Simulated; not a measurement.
# BGeH5 (triplet): one geometry, many settings

Aim: run BGeH5 (triplet) at one geometry under a spread of methods and options, and see what each costs and gives.

The runs use an electronic-structure code, Gaussian basis; the settings change from run to run.

21 further runs of the same task are left out: 7 that didn't finish, 14 set aside as unsound or not needed. Runs told in other sessions of the task aren't counted.

## 1. The system

The geometry is a PBE0/def2-TZVP stationary point (not a proven minimum). No spin-orbit coupling is included. The filled d shell of Ge may be among the frozen orbitals whatever the setting's name suggests.

7 atoms, charge 0, spin multiplicity 3.

Atoms are counted from 1 here; the program's logs count them from 0.

Bond lengths: Ge1–B2 2.205 Å, Ge1–H3 1.535 Å, Ge1–H4 1.535 Å, Ge1–H5 1.537 Å, B2–H6 1.202 Å, B2–H7 1.202 Å. Angles: B2–Ge1–H3 104.9°, B2–Ge1–H4 104.9°, B2–Ge1–H5 109.6°, H3–Ge1–H4 113.2°, H3–Ge1–H5 111.8°, H4–Ge1–H5 111.8°, Ge1–B2–H6 91.6°, Ge1–B2–H7 91.6°, H6–B2–H7 131.7°.

## 2. CISD/cc-pVDZ

in.yaml reads:

```yaml
crystal:
  periodic: [false, false, false]
  atoms:
    - {symbol: Ge, position_ang: [-0.009150, 0.000000, 0.305594]}
    - {symbol: B, position_ang: [0.133797, 0.000000, -1.895159]}
    - {symbol: H, position_ang: [0.709968, -1.282092, 0.749236]}
    - {symbol: H, position_ang: [0.709968, 1.282092, 0.749236]}
    - {symbol: H, position_ang: [-1.487565, 0.000000, 0.727212]}
    - {symbol: H, position_ang: [-0.354021, -1.096997, -1.961000]}
    - {symbol: H, position_ang: [-0.354021, 1.096997, -1.961000]}
basis:
  gaussian: {orbitals: cc-pVDZ}
magnetization: {spin_polarized: false, initial_magnetization: 2}
correlation: {active_space: {ras: {orbitals: [5, 2, 44], electrons: 12, max_holes: 2, max_particles: 2}, fixed_orbitals: true}}
scf: {lower_state_search: off}
```

Started as:

```sh
$ dft run in.yaml --threads 1 --pin off --events-out ev --progress --plain --max-ram 2393MiB
```

Log:

```text
Functional definition: HF
  name "HF"
  cite "Fock, Z. Phys. 61, 126 (1930) doi:10.1007/BF01340294"
  parent pbe
  exchange = exact_x
  correlation = 0
these checks for a lower state are left out or cut short: stability, starts, cluster_reference, orbital_swaps, neighbouring_geometries, increment
672 factors; integrals over basis functions are off by at most 1.2e-3 eV
mean field evaluation 1: about -57218.4418 eV, gradient 1.3e1 eV
mean field evaluation 2: about -57218.4742 eV, gradient 1.3e1 eV
mean field evaluation 4: about -57219.7773 eV, gradient 1.4e0 eV
mean field evaluation 8: about -57219.7922 eV, gradient 2.0e-3 eV
mean field -57219.79219208 eV, -2102.7885780907 hartree, gradient 1.9e-6 eV, S^2 2.000000; 0 other end points of the search recorded, 0 dependent functions left out
reference -57219.79219208 eV, -2102.7885780907 hartree; 22, 20 occupied and 44, 46 virtual orbitals, 672 factors
state -57225.35304373 eV, -2102.9929356198 hartree
Total energy: -57225.35304373 eV, -2102.9929356198 hartree
Checks for a lower state left out: stability, starts, cluster_reference, orbital_swaps, neighbouring_geometries, increment
```

It took 4.4 s on 1 thread of Arm Neoverse V1, shared host.

From the report: 211,895 determinants.

## 3. MP2 on ROHF/cc-pVDZ

in.yaml, as its differences from that of step 2:

```diff
@@ -11,5 +11,5 @@
 basis:
-  gaussian: {orbitals: cc-pVDZ}
+  gaussian: {orbitals: cc-pVDZ, fitting: {mean_field: def2-universal-jkfit}}
 magnetization: {spin_polarized: false, initial_magnetization: 2}
-correlation: {active_space: {ras: {orbitals: [5, 2, 44], electrons: 12, max_holes: 2, max_particles: 2}, fixed_orbitals: true}}
-scf: {lower_state_search: off}
+correlation: {method: mp2, electrons: outside_noble_gas}
+output: {forces: true}
```

Same command.

Log, cut to the lines that bear on the results:

```text
Functional definition: HF
  name "HF"
  cite "Fock, Z. Phys. 61, 126 (1930) doi:10.1007/BF01340294"
  parent pbe
[...]
431 factors; integrals over basis functions are off by at most 3.6e-1 eV
[...]
mean field -57219.79115224 eV, -2102.7885398774 hartree, gradient 2.2e-6 eV, S^2 2.000000; 0 other end points of the search recorded, 0 dependent functions left out
[...]
15 core orbitals not correlated: weight in the atoms' cores, before any rotation towards them, 1.000 or more for the frozen orbitals, at most 0.000 for the correlated occupied ones
reference -57219.79115224 eV, -2102.7885398774 hartree; 7, 5 occupied and 44, 46 virtual orbitals, 431 factors
second order -4.77268095 eV of doubles, -0.05194064 eV of singles
[...]
Total energy: -57224.61577383 eV, -2102.9658414506 hartree
Atom 0 at    -0.009150     0.000000     0.305594 Å, force    -0.013763     0.000000     0.277122 eV/Å
Atom 1 at     0.133797     0.000000    -1.895159 Å, force     0.297920    -0.000000    -0.262623 eV/Å
Atom 2 at     0.709968    -1.282092     0.749236 Å, force     0.005830     0.000825     0.022680 eV/Å
Atom 3 at     0.709968     1.282092     0.749236 Å, force     0.005830    -0.000825     0.022680 eV/Å
Atom 4 at    -1.487565     0.000000     0.727212 Å, force     0.005010    -0.000000    -0.015674 eV/Å
Atom 5 at    -0.354021    -1.096997    -1.961000 Å, force    -0.150413    -0.178099    -0.022092 eV/Å
Atom 6 at    -0.354021     1.096997    -1.961000 Å, force    -0.150413     0.178099    -0.022092 eV/Å
Dipole moment:    -0.108068     0.000000     0.434710 e Å
```

It took 1.5 s on 1 thread of Arm Neoverse V1, shared host.

## 4. CCSD on ROHF/6-31G

in.yaml, as its differences from that of step 3:

```diff
@@ -11,5 +11,5 @@
 basis:
-  gaussian: {orbitals: cc-pVDZ, fitting: {mean_field: def2-universal-jkfit}}
+  gaussian: {orbitals: 6-31G}
 magnetization: {spin_polarized: false, initial_magnetization: 2}
-correlation: {method: mp2, electrons: outside_noble_gas}
-output: {forces: true}
+correlation: {method: ccsd, electrons: valence}
+scf: {lower_state_search: off}
```

Same command.

Log, cut to the lines that bear on the results:

```text
Functional definition: HF
  name "HF"
  cite "Fock, Z. Phys. 61, 126 (1930) doi:10.1007/BF01340294"
  parent pbe
[...]
536 factors; integrals over basis functions are off by at most 4.2e-4 eV
[...]
mean field -57210.50549706 eV, -2102.4472983436 hartree, gradient 3.7e-6 eV, S^2 2.000000; 0 other end points of the search recorded, 0 dependent functions left out
10 core orbitals not correlated: weight in the atoms' cores, before any rotation towards them, 1.000 or more for the frozen orbitals, at most 0.000 for the correlated occupied ones
reference -57210.50549706 eV, -2102.4472983436 hartree; 12, 10 occupied and 26, 28 virtual orbitals, 536 factors
second order -7.02722663 eV of doubles, -0.03559503 eV of singles
cycle   1  -7.24697885 eV  change   -1.8e-1 eV  update   7.1e-2
[...]
cycle   9  -7.63534962 eV  change    1.5e-5 eV  update   2.1e-5
Total energy: -57218.14084668 eV, -2102.7278922668 hartree
Checks for a lower state left out: stability, starts, cluster_reference, orbital_swaps, neighbouring_geometries, increment
```

It took 1.2 s on 1 thread of Arm Neoverse V1, shared host.

From the report: correlation -7.6353 eV; T1 0.012; largest double amplitude 0.03.

## 5. CCSD on UHF/cc-pVDZ

in.yaml, as its differences from that of step 4:

```diff
@@ -11,5 +11,5 @@
 basis:
-  gaussian: {orbitals: 6-31G}
-magnetization: {spin_polarized: false, initial_magnetization: 2}
-correlation: {method: ccsd, electrons: valence}
-scf: {lower_state_search: off}
+  gaussian: {orbitals: cc-pVDZ}
+magnetization: {spin_polarized: true, initial_magnetization: 2}
+correlation: {method: ccsd, electrons: outside_noble_gas}
+accuracy: high
```

Same command.

Log, cut to the lines that bear on the results:

```text
Functional definition: HF
  name "HF"
  cite "Fock, Z. Phys. 61, 126 (1930) doi:10.1007/BF01340294"
  parent pbe
[...]
1535 factors; integrals over basis functions are off by at most 4.4e-9 eV
[...]
mean field -57219.88376096 eV, -2102.7919431850 hartree, gradient 3.3e-8 eV, S^2 2.010992; 0 other end points of the search recorded, 0 dependent functions left out
15 core orbitals not correlated: weight in the atoms' cores, before any rotation towards them, 0.999 or more for the frozen orbitals, at most 0.000 for the correlated occupied ones
reference -57219.88376096 eV, -2102.7919431850 hartree; 7, 5 occupied and 44, 46 virtual orbitals, 1535 factors
second order -4.74707082 eV of doubles, -0.00000000 eV of singles
cycle   1  -5.62084811 eV  change   -8.7e-1 eV  update   6.8e-2
[...]
cycle  22  -5.94454011 eV  change   2.0e-10 eV  update  7.9e-10
Total energy: -57225.82830107 eV, -2103.0104010047 hartree
```

Run time: 6.5 s. Hardware: 1 thread of Arm Neoverse V1, shared host; peak memory 0.3 GiB.

From the report: ⟨S²⟩ of the determinant 2.011 (pure triplet: 2.00); correlation -5.9445 eV; T1 0.013; largest double amplitude 0.02.

## 6. MP2 on ROHF/cc-pVDZ

in.yaml, as its differences from that of step 5:

```diff
@@ -12,4 +12,3 @@
   gaussian: {orbitals: cc-pVDZ}
-magnetization: {spin_polarized: true, initial_magnetization: 2}
-correlation: {method: ccsd, electrons: outside_noble_gas}
-accuracy: high
+magnetization: {spin_polarized: false, initial_magnetization: 2}
+correlation: {method: mp2, electrons: outside_noble_gas}
```

Launched as before.

Log:

```text
Functional definition: HF
  name "HF"
  cite "Fock, Z. Phys. 61, 126 (1930) doi:10.1007/BF01340294"
  parent pbe
  exchange = exact_x
  correlation = 0
672 factors; integrals over basis functions are off by at most 1.2e-3 eV
mean field evaluation 1: about -57218.4418 eV, gradient 1.3e1 eV
mean field evaluation 2: about -57218.4742 eV, gradient 1.3e1 eV
mean field evaluation 4: about -57219.7773 eV, gradient 1.4e0 eV
mean field evaluation 8: about -57219.7922 eV, gradient 2.0e-3 eV
mean field -57219.79219208 eV, -2102.7885780907 hartree, gradient 1.9e-6 eV, S^2 2.000000; 0 other end points of the search recorded, 0 dependent functions left out
mean field evaluation 16: about -57219.6836 eV, gradient 3.4e0 eV
15 core orbitals not correlated: weight in the atoms' cores, before any rotation towards them, 1.000 or more for the frozen orbitals, at most 0.000 for the correlated occupied ones
reference -57219.79219208 eV, -2102.7885780907 hartree; 7, 5 occupied and 44, 46 virtual orbitals, 672 factors
second order -4.78398380 eV of doubles, -0.05194447 eV of singles
Total energy: -57224.62812035 eV, -2102.9662951768 hartree
```

Run time: 1.5 s. Hardware: 1 thread of Arm Neoverse V1, shared host.

## 7. The runs in one table

Where basis and cores are those of an earlier UCCSDT(Q)/cc-pVDZ run (-57225.9944 eV), and the records show the same count of frozen orbitals and kind of state, the miss against it is given; a blank cell means that this couldn't be shown.

| level | correlated | functions | energy (eV) | from UCCSDT(Q) (meV) | time |
| --- | --- | --- | --- | --- | --- |
| CISD/cc-pVDZ | outside noble gas | 66 | -57225.3530 | 641.4 | 4.4 s |
| MP2 on ROHF/cc-pVDZ | outside noble gas | 66 | -57224.6158 | 1378.7 | 1.5 s |
| CCSD on ROHF/6-31G | valence | 48 | -57218.1408 |  | 1.2 s |
| CCSD on UHF/cc-pVDZ | outside noble gas | 66 | -57225.8283 | 166.1 | 6.5 s |
| MP2 on ROHF/cc-pVDZ | outside noble gas | 66 | -57224.6281 | 1366.3 | 1.5 s |

## 8. Summary of results

```
quantity                       value
    runs                           5
quickest   CCSD on ROHF/6-31G, 1.2 s
 slowest  CCSD on UHF/cc-pVDZ, 6.5 s
```

What this shows: Total energies in different bases, with other cores or another treatment of relativity can't be set against each other. «valence» and «outside noble gas» are the program's key words; the logs give how many orbitals each freezes, and for Ga to Kr the 3d shell needn't follow the word's plain sense. CCSD on UHF/cc-pVDZ took 5 times as long as CCSD on ROHF/6-31G; the jobs differ in more than the method. Among the correlated runs with a miss given, it spans +166 to +1379 meV.
